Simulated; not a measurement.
# Cr2B (I4/mcm): the equilibrium volume, part 3 of 4

Aim: the volume at which the pressure of Cr2B (I4/mcm) vanishes.

DFT r²SCAN, scalar-relativistic, plane waves, PAW (the target; the first runs use scalar-relativistic PBE). The steps go on from the part before.

## 4. Next volume: 9.073 Å³/atom, shape and atoms relaxed

input.yaml

```yaml
crystal:
  lattice:
    - [-2.5379228775, 2.5379228775, 2.1128316336]
    - [2.5379228775, -2.5379228775, 2.1128316336]
    - [2.5379228775, 2.5379228775, -2.1128316336]
  atoms:
    - { symbol: Cr, position: [0.6660303771, 0.1660303771, 0.8320607543], spin: 0.05 }
    - { symbol: Cr, position: [0.1660303771, 0.3339696229, 0.5], spin: 0.05 }
    - { symbol: Cr, position: [0.3339696229, 0.8339696229, 0.1679392457], spin: 0.05 }
    - { symbol: Cr, position: [0.8339696229, 0.6660303771, 0.5], spin: 0.05 }
    - { symbol: B, position: [0.25, 0.25, 0.0] }
    - { symbol: B, position: [0.75, 0.75, 0.0] }
basis:
  ecutwfc: 500
  ecutrho_ratio: 4
kpoints:
  mp_grid: { grid: [8, 8, 8] }
hamiltonian:
  xc: r2scan
scf:
  occupations: { method: gaussian, width: 0.05 }
output:
  forces: true
  stress: true
  eigenvalues: true
  populations: true
magnetization:
  spin_polarized: true
relax:
  f_tol: 0.04
  max_steps: 40
  cell: { stress_tol: 0.4, fix: [volume] }
```

Launch:

```bash
$ dft run input.yaml --threads 4 --pin off --max-ram 7168MiB --backend cpu --events-out ev --progress --plain --runs-dir out
```

What it wrote:

```text
Warning: RAYON_NUM_THREADS=4 ignored (pool sized by the plan → 4); use --threads N
[... 10 set-up lines as earlier in the session ...]
Crystal: 6 atoms, lattice volume = 54.435 Å³
Basis set: ecut = 500 eV, 1351 PW (Γ), exchange–correlation on 128×128×128 points (64 copies of the dense FFT grid, shifted against one another)
Bands: 38, of which v1, the nominal top of the filled ones, is band 31 counted from 1 (30 counted from 0)
[... 2 set-up lines as earlier in the session ...]
Magnetic group: BNS 140.541 (UNI 1201), of the structure as read, at distance tolerance 3.8e-5 Å
k-points: 59 of 512
[... 8 set-up lines as earlier in the session ...]
Starting moments: Σ|m| = 0.2 μB on 4 of 6 sites
[... 2 set-up lines as earlier in the session ...]
SCF iter   1: F=—  HF=-13859.912575 eV  |F-HF|=—  |Δ(HF+E_count)|=         —  Δρ=1.47e-1 (↑1.47e-1 ↓1.46e-1)  dr2=4.88e1  dr2_τ=3.67e-1  dr2_m=1.98e-4  M=0.165 μB ∫|m|=0.170 μB  β_m=1.00  ethr=3.10e-3  ⟨swp⟩=5.9  Hψ=15463  notcnv=0
Mixer restart at iter 1: flushing history
preconditioner: auto → Kerker (q_TF=auto, 2.788 Å⁻¹)  [metal: Δε(μ)=0.003 eV  Ē_g=6.657 eV  σ=0.050 eV  W_gap=0.04  n_scr=16 (ndim 8)  ℏωp=27.6 eV  f_vac=0.000  D(μ)=5.70/eV (n_scr^D=70)]
spin=Collinear: Kerker preconditioning applied to the charge; magnetization (m = ρ↑ − ρ↓) channel mixes plain (no charge-response kernel on spin).
SCF iter   2: F=—  HF=-13848.532320 eV  |F-HF|=—  |Δ(HF+E_count)|=    1.14e1  Δρ=7.18e-2 (↑7.13e-2 ↓7.18e-2)  dr2=1.28e1  dr2_τ=6.64e-2  dr2_m=1.09e-4  M=0.159 μB ∫|m|=0.173 μB  β_m=1.00  ethr=3.10e-3  ⟨swp⟩=3.0  Hψ=10439  notcnv=0  defer=170  κ⁻¹=1.0e0(r=1)
SCF iter   3: F=—  HF=-13844.591231 eV  |F-HF|=—  |Δ(HF+E_count)|=    3.94e0  Δρ=2.21e-2 (↑2.19e-2 ↓2.21e-2)  dr2=3.41e-1  dr2_τ=2.47e-2  dr2_m=1.25e-4  M=0.138 μB ∫|m|=0.161 μB  β_m=1.00  ethr=3.10e-3  ⟨swp⟩=3.1  Hψ=10260  notcnv=0  defer=173  κ⁻¹=1.4e-2(r=2)
SCF iter   4: F=—  HF=-13844.916936 eV  |F-HF|=—  |Δ(HF+E_count)|=   3.26e-1  Δρ=1.41e-2 (↑1.40e-2 ↓1.41e-2)  dr2=1.71e-1  dr2_τ=7.54e-3  dr2_m=6.55e-5  M=0.122 μB ∫|m|=0.140 μB  β_m=1.00  ethr=5.49e-4  ⟨swp⟩=2.2  Hψ=7414  notcnv=0  defer=172  κ⁻¹=1.7e-3(r=3)
SCF iter   5: F=—  HF=-13845.256831 eV  |F-HF|=—  |Δ(HF+E_count)|=         —  Δρ=4.09e-3 (↑3.05e-3 ↓4.09e-3)  dr2=2.14e-2  dr2_τ=1.92e-4  dr2_m=5.13e-4  M=0.043 μB ∫|m|=0.063 μB  β_m=0.56  ethr=2.76e-4  ⟨swp⟩=2.6  Hψ=8921  notcnv=0  defer=173
Mixer restart at iter 5: flushing history
SCF iter   6: F=—  HF=-13845.255610 eV  |F-HF|=—  |Δ(HF+E_count)|=   1.22e-3  Δρ=3.60e-3 (↑2.68e-3 ↓3.60e-3)  dr2=1.75e-2  dr2_τ=1.82e-4  dr2_m=2.61e-4  M=0.033 μB ∫|m|=0.051 μB  β_m=0.30  ethr=3.45e-5  ⟨swp⟩=1.4  Hψ=4582  notcnv=0  defer=173  κ⁻¹=1.0e0(r=1)
SCF iter   7: F=—  HF=-13845.252587 eV  |F-HF|=—  |Δ(HF+E_count)|=   3.02e-3  Δρ=1.02e-3 (↑9.49e-4 ↓1.02e-3)  dr2=1.83e-3  dr2_τ=4.54e-5  dr2_m=6.72e-6  M=0.009 μB ∫|m|=0.021 μB  β_m=0.30  ethr=2.82e-5  ⟨swp⟩=2.0  Hψ=6596  notcnv=0  defer=173  κ⁻¹=4.5e-2(r=2)
SCF iter   8: F=—  HF=-13845.251903 eV  |F-HF|=—  |Δ(HF+E_count)|=   6.84e-4  Δρ=3.21e-4 (↑3.21e-4 ↓3.16e-4)  dr2=1.02e-4  dr2_τ=3.31e-6  dr2_m=5.94e-6  M=0.005 μB ∫|m|=0.014 μB  β_m=0.30  ethr=2.95e-6  ⟨swp⟩=2.0  Hψ=6292  notcnv=0  defer=173  κ⁻¹=2.6e-4(r=3)
SCF iter   9: F=—  HF=-13845.252677 eV  |F-HF|=—  |Δ(HF+E_count)|=   7.74e-4  Δρ=2.45e-4 (↑2.45e-4 ↓1.98e-4)  dr2=6.07e-5  dr2_τ=1.36e-6  dr2_m=2.90e-6  M=0.005 μB ∫|m|=0.011 μB  β_m=0.54  ethr=1.65e-7  ⟨swp⟩=2.0  Hψ=7565  notcnv=0  defer=173  κ⁻¹=1.6e-4(r=4)
SCF iter  10: F=—  HF=-13845.253054 eV  |F-HF|=—  |Δ(HF+E_count)|=   3.77e-4  Δρ=1.17e-4 (↑1.17e-4 ↓4.60e-5)  dr2=1.20e-5  dr2_τ=1.37e-7  dr2_m=1.25e-6  M=0.004 μB ∫|m|=0.006 μB  β_m=1.00  ethr=9.79e-8  ⟨swp⟩=2.0  Hψ=8162  notcnv=0  defer=173  κ⁻¹=1.8e-5(r=5)
SCF iter  11: F=—  HF=-13845.253037 eV  |F-HF|=—  |Δ(HF+E_count)|=   1.75e-5  Δρ=2.53e-5 (↑2.53e-5 ↓1.71e-5)  dr2=2.27e-7  dr2_τ=1.17e-8  dr2_m=1.53e-7  M=0.002 μB ∫|m|=0.003 μB  β_m=0.75  ethr=1.93e-8  ⟨swp⟩=3.0  Hψ=8519  notcnv=0  defer=173  κ⁻¹=5.5e-6(r=6)
SCF iter  12: F=—  HF=-13845.253037 eV  |F-HF|=—  |Δ(HF+E_count)|=   3.33e-7  Δρ=1.30e-5 (↑8.91e-6 ↓1.30e-5)  dr2=4.96e-8  dr2_τ=2.26e-9  dr2_m=4.41e-8  M=0.001 μB ∫|m|=0.002 μB  β_m=1.00  ethr=3.67e-10  ⟨swp⟩=2.1  Hψ=8196  notcnv=0  defer=173  κ⁻¹=1.3e-6(r=7)
SCF iter  13: F=—  HF=-13845.253038 eV  |F-HF|=—  |Δ(HF+E_count)|=   2.77e-7  Δρ=8.17e-6 (↑4.14e-6 ↓8.17e-6)  dr2=4.27e-8  dr2_τ=9.38e-10  dr2_m=9.72e-9  M=0.001 μB ∫|m|=0.001 μB  β_m=0.31  ethr=8.00e-11  ⟨swp⟩=2.2  Hψ=8203  notcnv=0  defer=173  κ⁻¹=6.0e-7(r=8)
SCF iter  14: F=—  HF=-13845.253038 eV  |F-HF|=—  |Δ(HF+E_count)|=   5.65e-8  Δρ=4.25e-6 (↑2.33e-6 ↓4.25e-6)  dr2=5.79e-9  dr2_τ=2.04e-10  dr2_m=4.36e-9  M=0.000 μB ∫|m|=0.001 μB  β_m=1.00  ethr=6.89e-11  ⟨swp⟩=2.1  Hψ=8192  notcnv=0  defer=173  κ⁻¹=3.3e-8(r=8)
SCF iter  15: F=—  HF=-13845.253038 eV  |F-HF|=—  |Δ(HF+E_count)|=   4.19e-8  Δρ=1.49e-6 (↑1.49e-6 ↓1.33e-6)  dr2=1.64e-10  dr2_τ=3.83e-11  dr2_m=8.45e-10  M=0.000 μB ∫|m|=0.000 μB  β_m=0.83  ethr=9.34e-12  ⟨swp⟩=3.0  Hψ=9301  notcnv=0  defer=173  κ⁻¹=5.0e-8(r=8)
SCF iter  16: F=—  HF=-13845.253038 eV  |F-HF|=—  |Δ(HF+E_count)|=   1.55e-9  Δρ=1.08e-6 (↑1.08e-6 ↓7.05e-7)  dr2=5.72e-10  dr2_τ=2.52e-11  dr2_m=8.25e-11  M=0.000 μB ∫|m|=0.000 μB  β_m=1.00  ethr=1.00e-12  ⟨swp⟩=3.0  Hψ=8772  notcnv=0  defer=173  κ⁻¹=1.7e-6(r=8)
SCF iter  17: F=—  HF=-13845.253038 eV  |F-HF|=—  |Δ(HF+E_count)|=   2.50e-9  Δρ=4.94e-7 (↑4.33e-7 ↓4.94e-7)  dr2=3.93e-12  dr2_τ=4.15e-12  dr2_m=1.05e-10  M=0.000 μB ∫|m|=0.000 μB  β_m=1.00  ethr=1.00e-12  ⟨swp⟩=7.2  Hψ=16679  notcnv=0  κ⁻¹=1.6e-7(r=8)
SCF iter  18: F=—  HF=-13845.253038 eV  |F-HF|=—  |Δ(HF+E_count)|=  5.71e-10  Δρ=3.73e-7 (↑3.73e-7 ↓3.66e-7)  dr2=4.78e-13  dr2_τ=2.48e-12  dr2_m=6.77e-11  M=0.000 μB ∫|m|=0.000 μB  β_m=1.00  ethr=1.00e-12  ⟨swp⟩=2.0  Hψ=7370  notcnv=0  κ⁻¹=8.5e-8(r=8)
SCF iter  19: F=-13845.253038 eV  HF=-13845.253038 eV  |F-HF|=1.47e-10  |Δ(HF+E_count)|=  6.57e-10  Δρ=1.65e-7 (↑1.65e-7 ↓1.44e-7)  dr2=4.32e-13  dr2_τ=6.02e-13  dr2_m=1.18e-11  M=0.000 μB ∫|m|=0.000 μB  ethr=1.00e-12  ⟨swp⟩=2.0  Hψ=8626  notcnv=0
WARN: the starting moments were not kept: the SCF closed with an absolute magnetisation of 2.7e-5 μB, where they sum to 0.2 μB in size (4 sites). That is at most 0.1 of that sum. Measured as dr2_m measures the in/out step, that magnetisation stands 1.7e-10 eV from none, at or under the dr2_threshold of 1.0e-7 eV: it is no larger than a step whose dr2_m would equal this threshold. The system may hold no moment; this SCF shows only that its start led to no more than that. To try another start: raise the starting moments (crystal.atoms[].spin, magnetization.per_species, magnetization.initial_magnetization, or on a non-collinear deck that types none of these the spinor_matrix: blocks that start its atoms; where the total moment is fixed, keep their sum and leave initial_magnetization as it is; typed ones take the place of any that the run laid by itself, positive ones on a crystal's lanthanoids without a Hubbard term where scf.initial_density.shell_occupations: [] is typed) or, if the notice of its spin-set hold's release reads "site moments contracting" or "site moments show no strong build", lengthen the hold (scf.mixing.spin_hold: { on: { confirm: 4 } }). Each may lead to a state that holds a moment. A second SCF, from the converged charge density, with the starting moments and any scf.initial_density.shell_occupations laid on it anew, would have followed, and was not run: the deck does not ask for one (magnetization.retry_lost_moments is false, the default). To let it run, set magnetization.retry_lost_moments: true and run the deck again, where that key's refused combinations let it; where memory then withholds it, that run's warning says so.
SCF 1 converged in 19 iterations: F = -13845.253038 eV  dr2 = 4.32e-13
relax step   1: F+E_penalty+E_count = -13845.25303763 eV  Δ(F+E_penalty+E_count) = +0.000e0 eV  max|allowed force component| = 3.424e-2 eV/Å  Δτ_max = 0.0000 Å  P = +5.720 GPa  Ω = 54.435 Å³  fix = [volume]  reactions: volume +5.720 GPa  (19 SCF iters, dr2 threshold 1.00e-7 eV, accepted)
Initial density: handed on by an earlier stage of this run
Starting moments: Σ|m| = 0.2 μB on 4 of 6 sites; this step starts from the density that it was given
Initial wavefunctions: pseudopotential atomic-orbital guess (no wavefunctions were taken with the density)
iter 1 solved again at ethr=7.12e-8 eV; its pass at ethr=3.10e-3 eV (dr2=4.41e-5 eV) is discarded
SCF iter   1: F=—  HF=-13845.252985 eV  |F-HF|=—  |Δ(HF+E_count)|=         —  Δρ=4.98e-5 (↑4.98e-5 ↓4.96e-5)  dr2=7.01e-6  dr2_τ=5.74e-8  dr2_m=7.03e-12  M=0.000 μB ∫|m|=0.000 μB  β_m=1.00  ethr=7.12e-8  ⟨swp⟩=3.1  Hψ=26206  notcnv=0
preconditioner: auto → Kerker (q_TF=auto, 2.124 Å⁻¹)  [metal: Δε(μ)=0.030 eV  Ē_g=4.981 eV  σ=0.050 eV  W_gap=0.31  n_scr=12 (ndim 8)  ℏωp=27.6 eV  f_vac=0.000  D(μ)=3.47/eV (n_scr^D=34)]
spin=Collinear: Kerker preconditioning applied to the charge; magnetization (m = ρ↑ − ρ↓) channel mixes plain (no charge-response kernel on spin).
SCF iter   2: F=—  HF=-13845.253034 eV  |F-HF|=—  |Δ(HF+E_count)|=   4.90e-5  Δρ=2.69e-5 (↑2.69e-5 ↓2.69e-5)  dr2=1.65e-6  dr2_τ=6.53e-8  dr2_m=2.37e-13  M=0.000 μB ∫|m|=0.000 μB  β_m=1.00  ethr=1.13e-8  ⟨swp⟩=2.4  Hψ=6368  notcnv=0  κ⁻¹=1.0e0(r=1)
SCF iter   3: F=—  HF=-13845.253036 eV  |F-HF|=—  |Δ(HF+E_count)|=   1.77e-6  Δρ=1.55e-5 (↑1.55e-5 ↓1.55e-5)  dr2=5.98e-7  dr2_τ=8.48e-9  dr2_m=5.00e-13  M=0.000 μB ∫|m|=0.000 μB  β_m=1.00  ethr=2.66e-9  ⟨swp⟩=2.1  Hψ=5515  notcnv=0  κ⁻¹=1.7e-3(r=2)
SCF iter   4: F=—  HF=-13845.253037 eV  |F-HF|=—  |Δ(HF+E_count)|=   1.04e-6  Δρ=8.53e-6 (↑8.48e-6 ↓8.53e-6)  dr2=2.02e-7  dr2_τ=1.96e-9  dr2_m=6.81e-13  M=0.000 μB ∫|m|=0.000 μB  β_m=1.00  ethr=9.65e-10  ⟨swp⟩=2.0  Hψ=5564  notcnv=0  κ⁻¹=1.5e-4(r=3)
SCF iter   5: F=—  HF=-13845.253037 eV  |F-HF|=—  |Δ(HF+E_count)|=   3.40e-7  Δρ=6.58e-6 (↑6.53e-6 ↓6.58e-6)  dr2=1.23e-7  dr2_τ=1.03e-9  dr2_m=6.74e-13  M=0.000 μB ∫|m|=0.000 μB  β_m=1.00  ethr=3.26e-10  ⟨swp⟩=1.0  Hψ=4484  notcnv=0  κ⁻¹=2.8e-6(r=4)
SCF iter   6: F=—  HF=-13845.253037 eV  |F-HF|=—  |Δ(HF+E_count)|=   3.44e-7  Δρ=4.57e-6 (↑4.53e-6 ↓4.57e-6)  dr2=5.88e-8  dr2_τ=4.81e-10  dr2_m=3.81e-13  M=0.000 μB ∫|m|=0.000 μB  β_m=1.00  ethr=1.98e-10  ⟨swp⟩=2.0  Hψ=5076  notcnv=0  κ⁻¹=5.0e-8(r=5)
SCF iter   7: F=—  HF=-13845.253037 eV  |F-HF|=—  |Δ(HF+E_count)|=   6.55e-8  Δρ=4.05e-6 (↑4.02e-6 ↓4.05e-6)  dr2=4.63e-8  dr2_τ=3.77e-10  dr2_m=3.35e-13  M=0.000 μB ∫|m|=0.000 μB  β_m=1.00  ethr=9.48e-11  ⟨swp⟩=1.0  Hψ=4484  notcnv=0  κ⁻¹=2.0e-8(r=6)
SCF iter   8: F=—  HF=-13845.253037 eV  |F-HF|=—  |Δ(HF+E_count)|=   3.39e-8  Δρ=3.74e-6 (↑3.70e-6 ↓3.74e-6)  dr2=3.94e-8  dr2_τ=3.21e-10  dr2_m=2.96e-13  M=0.000 μB ∫|m|=0.000 μB  β_m=1.00  ethr=7.47e-11  ⟨swp⟩=1.0  Hψ=4484  notcnv=0  κ⁻¹=2.9e-9(r=7)
SCF iter   9: F=—  HF=-13845.253038 eV  |F-HF|=—  |Δ(HF+E_count)|=   7.62e-8  Δρ=2.89e-6 (↑2.86e-6 ↓2.89e-6)  dr2=2.34e-8  dr2_τ=1.92e-10  dr2_m=2.09e-13  M=0.000 μB ∫|m|=0.000 μB  β_m=1.00  ethr=6.35e-11  ⟨swp⟩=1.0  Hψ=4484  notcnv=0  κ⁻¹=5.1e-10(r=8)
SCF iter  10: F=—  HF=-13845.253038 eV  |F-HF|=—  |Δ(HF+E_count)|=   1.73e-8  Δρ=2.70e-6 (↑2.67e-6 ↓2.70e-6)  dr2=2.05e-8  dr2_τ=1.67e-10  dr2_m=1.66e-13  M=0.000 μB ∫|m|=0.000 μB  β_m=1.00  ethr=3.78e-11  ⟨swp⟩=1.0  Hψ=4484  notcnv=0  κ⁻¹=1.9e-8(r=8)
SCF iter  11: F=—  HF=-13845.253038 eV  |F-HF|=—  |Δ(HF+E_count)|=   1.02e-7  Δρ=3.94e-8 (↑3.94e-8 ↓3.61e-8)  dr2=3.14e-12  dr2_τ=1.93e-14  dr2_m=2.44e-15  M=0.000 μB ∫|m|=0.000 μB  β_m=1.00  ethr=3.30e-11  ⟨swp⟩=2.0  Hψ=6276  notcnv=0  κ⁻¹=5.4e-8(r=8)
SCF iter  12: F=-13845.253038 eV  HF=-13845.253038 eV  |F-HF|=0.00e0  |Δ(HF+E_count)|=  1.46e-11  Δρ=9.41e-9 (↑9.41e-9 ↓9.01e-9)  dr2=1.51e-13  dr2_τ=3.52e-15  dr2_m=1.05e-15  M=0.000 μB ∫|m|=0.000 μB  ethr=1.00e-12  ⟨swp⟩=1.2  Hψ=9496  notcnv=0
the starting moments were not kept: the SCF closed with an absolute magnetisation of 3.7e-7 μB, where they sum to 0.2 μB in size (4 sites). That is at most 0.1 of that sum. Measured as dr2_m measures the in/out step, that magnetisation stands 3.2e-14 eV from none, at or under the dr2_threshold of 3.8e-9 eV: it is no larger than a step whose dr2_m would equal this threshold.
SCF 2 converged in 12 iterations: F = -13845.253038 eV  dr2 = 1.51e-13
relax step   2: F+E_penalty+E_count = -13845.25303763 eV  Δ(F+E_penalty+E_count) = -5.093e-11 eV  max|allowed force component| = 3.424e-2 eV/Å  Δτ_max = 0.0000 Å  P = +5.720 GPa  Ω = 54.435 Å³  fix = [volume]  reactions: volume +5.720 GPa  stress off target by 2.24e-1 GPa on what of the cell is left free  SCF on the basis re-selected at this cell (its energy is not comparable with the rows above)  (12 SCF iters)
basis re-selected at this cell: Δ(F+E_penalty+E_count) = -5.093e-11 eV, ΔP = +0.000 GPa vs the last step (what re-selecting the basis moved, of the pressure what is left beyond the Pulay correction that the steps carried, after the strain that the cell walked since its last selection, with what the two solves' SCF thresholds leave and, on support functions, any second-order correction that the steps lacked; it is no measure of the basis error at this ecutwfc). This SCF's stress stands 2.24e-1 GPa from its target on what of the cell is left free (relax.cell.stress_tol is 4.00e-1 GPa) and its largest allowed force component is 3.42e-2 eV/Å (relax.f_tol is 4.00e-2 eV/Å): within both
SCF converged after 12 iterations
Stability not checked: this state was not tested for a lower state beside it, because the mixer in use, unlike msr1, does not test its closes by its own steps (another_mixer; see scf.mixing.algorithm and scf.lower_state_search)
Magnetization: 0.0000 μB (31.0000 up, 31.0000 down)
Absolute magnetization: 0.0000 μB (∫|ρ↑−ρ↓|, with the PAW one-centre terms)
Spin contamination: 0.0000 ħ² per cell (⟨S²⟩ above its minimum at these occupations)
Per-site moments (μB) at R_I (Å): [(7.112809013093602e-8, 0.8942655853659215), (7.112809032072614e-8, 0.8942655853659215), (7.112809016938217e-8, 0.8942655853659215), (7.112809025213785e-8, 0.8942655853659215), (-1.4577184570547387e-8, 0.8715430488599998), (-1.457718463181155e-8, 0.8715430488599998)]
Free energy (F): -13845.253038 eV
Harris-Foulkes:  -13845.253038 eV  (|F-HF|=0.00e0)
Internal energy: -13845.248718 eV  (E = F + TS)
E sigma→0 (E₀):  -13845.250878 eV
Entropy (-TS):   -0.004320 eV (-0.720 meV/atom)
Fermi energy:    19.242138 eV
--- Per-component energies (eV) ---
  E_band       = -586.712471
  E_kinetic    = 1479.152131
  E_local      = -4915.612299  (includes V_loc(G=0)·N_el)
  E_nonlocal   = 334.335806
  E_hartree    = 2171.517258
  E_xc         = -619.645103
  E_vxc        = -892.916852  (∫ρ·V_xc dr)
  E_paw        = -4967.274816  (= ΣΔE_a)
  E_vpaw       = -989.491686  (= ΣTr[D̂ρ^β])
  E_aug_tail   = 0.000906  (compensation charges beyond the density's cutoff)
  E_vtau       = 54.784994  (kinetic-family band-sum trace: ∫τ·v_τ [+ j·A + Jᵃ·Aᵃ] dr)
  E_ewald      = -7326.596408
  E_core_change = -1.126194  (= ΣΔE_core)
  E_smearing   = -0.004320  (= −TS)
  E_closure    = 0.000000  (closes the sum)
  Σ components = -13845.253038   (vs F -13845.253038, Δ=0.00e0)
--- Forces (eV/Å), atoms counted from 1 ---
  atom   1  Cr    -0.03424443    -0.03424443     0.00000000
  atom   2  Cr     0.03424443    -0.03424443     0.00000000
  atom   3  Cr     0.03424443     0.03424443     0.00000000
  atom   4  Cr    -0.03424443     0.03424443     0.00000000
  atom   5  B     -0.00000000     0.00000000     0.00000000
  atom   6  B      0.00000000     0.00000000     0.00000000
  max |Σ_I F_I| component: 4.86e-17 eV/Å
--- Stress (GPa, compression-positive) ---
        5.832411       0.000000       0.000000
        0.000000       5.832411      -0.000000
        0.000000      -0.000000       5.495871
  P = ⅓ Tr σ = 5.7202 GPa (57.202 kbar)
--- Band table (eV; the first three rows and the last of 118) ---
  k-point 0 ↑: bands = ["-55.4351", "-55.2970", "-55.1917", "-55.1917", "-25.6937", "-25.6748", "-25.6748", "-25.6447", "-25.6447", "-25.5448", "-25.5355", "-25.3616", "-25.3111", "-25.0485", "-25.0106", "-25.0106", "6.7159", "12.4054", "14.4082", "14.6670", "15.1180", "15.1180", "15.9850", "16.2683", "16.2683", "16.4303", "16.4303", "17.0177", "18.4346", "18.8331", "19.0858", "19.5854", "19.5854", "20.1069", "20.6040", "20.6040", "21.3234", "22.5444"]
  k-point 1 ↑: bands = ["-55.4280", "-55.2980", "-55.1979", "-55.1917", "-25.7082", "-25.6922", "-25.6750", "-25.6452", "-25.6371", "-25.5193", "-25.5136", "-25.3751", "-25.2888", "-25.0531", "-25.0373", "-25.0120", "6.8817", "12.4954", "14.0789", "14.0831", "15.4176", "15.4708", "16.0575", "16.2398", "16.2626", "16.3078", "16.4784", "16.9477", "18.5069", "18.8291", "19.0781", "19.3263", "19.4691", "20.3269", "20.6139", "20.7837", "21.3498", "22.3658"]
  k-point 2 ↑: bands = ["-55.4090", "-55.3002", "-55.2150", "-55.1918", "-25.7283", "-25.7080", "-25.6752", "-25.6360", "-25.6297", "-25.4922", "-25.4637", "-25.4056", "-25.2376", "-25.1007", "-25.0673", "-25.0160", "7.3372", "12.7433", "13.2071", "13.6363", "15.3887", "15.7513", "15.9653", "16.2176", "16.2520", "16.5002", "16.6029", "16.8452", "18.6747", "18.9945", "19.0128", "19.0631", "19.1686", "20.5922", "20.5948", "21.0742", "21.4122", "21.8549"]
  k-point 58 ↓: bands = ["-55.3004", "-55.3004", "-55.2627", "-55.2538", "-25.9246", "-25.7741", "-25.6986", "-25.5309", "-25.5309", "-25.5250", "-25.3262", "-25.3029", "-25.1474", "-25.1474", "-25.1278", "-25.1278", "9.3804", "11.9032", "12.9245", "12.9245", "14.6714", "15.2991", "15.2991", "16.3447", "16.5074", "17.3622", "17.8074", "17.8614", "17.8614", "17.9495", "18.7366", "19.2510", "19.6137", "19.6137", "20.5048", "21.0722", "21.0722", "21.3079"]
--- Relaxed structure (1 steps of the walk, 1 accepted, 1 SCFs on fresh bases) ---
  F+E_penalty+E_count = -13845.25303763 eV   max|allowed force component| = 3.424e-2 eV/Å   (the final SCF, on the basis selected at the relaxed cell)
  cell:  # Å, volume = 54.4354 Å³
    - [-2.5379228775, 2.5379228775, 2.1128316336]
    - [2.5379228775, -2.5379228775, 2.1128316336]
    - [2.5379228775, 2.5379228775, -2.1128316336]
  atoms:
    - { symbol: Cr, position: [0.666030377125, 0.16603037712500002, 0.83206075425] }
    - { symbol: Cr, position: [0.16603037712500004, 0.333969622875, 0.5] }
    - { symbol: Cr, position: [0.333969622875, 0.833969622875, 0.16793924575000002] }
    - { symbol: Cr, position: [0.833969622875, 0.666030377125, 0.5] }
    - { symbol: B, position: [0.25, 0.25, 0.0] }
    - { symbol: B, position: [0.7500000000000001, 0.7500000000000001, 0.0] }
--- Löwdin populations: 6 sites ---
  site symbol       q [e]    m [muB]
     0     Cr     13.5890     0.0000
     1     Cr     13.5890     0.0000
     2     Cr     13.5890     0.0000
     3     Cr     13.5890     0.0000
     4      B      3.6636    -0.0000
     5      B      3.6636    -0.0000
  spilling = 0.005111 (of n_electrons = 62.000000)
```

Wall time 52 s (4 threads of Arm Neoverse N1, shared host); peak memory 0.71 GiB.

How the relaxation went:

```csv
step,energy from step 1 (meV/atom),largest force component (eV/Å),pressure (GPa),volume (Å³/atom)
1,0.0,0.034,5.72,9.073
2,0.0,0.034,5.72,9.073
```

Step 1 is the start. Step 2 repeats the geometry before it on a plane-wave basis chosen anew for the final cell, which leaves the energy as it was. The run keeps the 16 symmetry operations that it found, so it can't reach a distortion that breaks them.

Read off: volume 9.073 Å³/atom, pressure 5.72 GPa, no gap, no moment left.

[end of part 3 of 4]
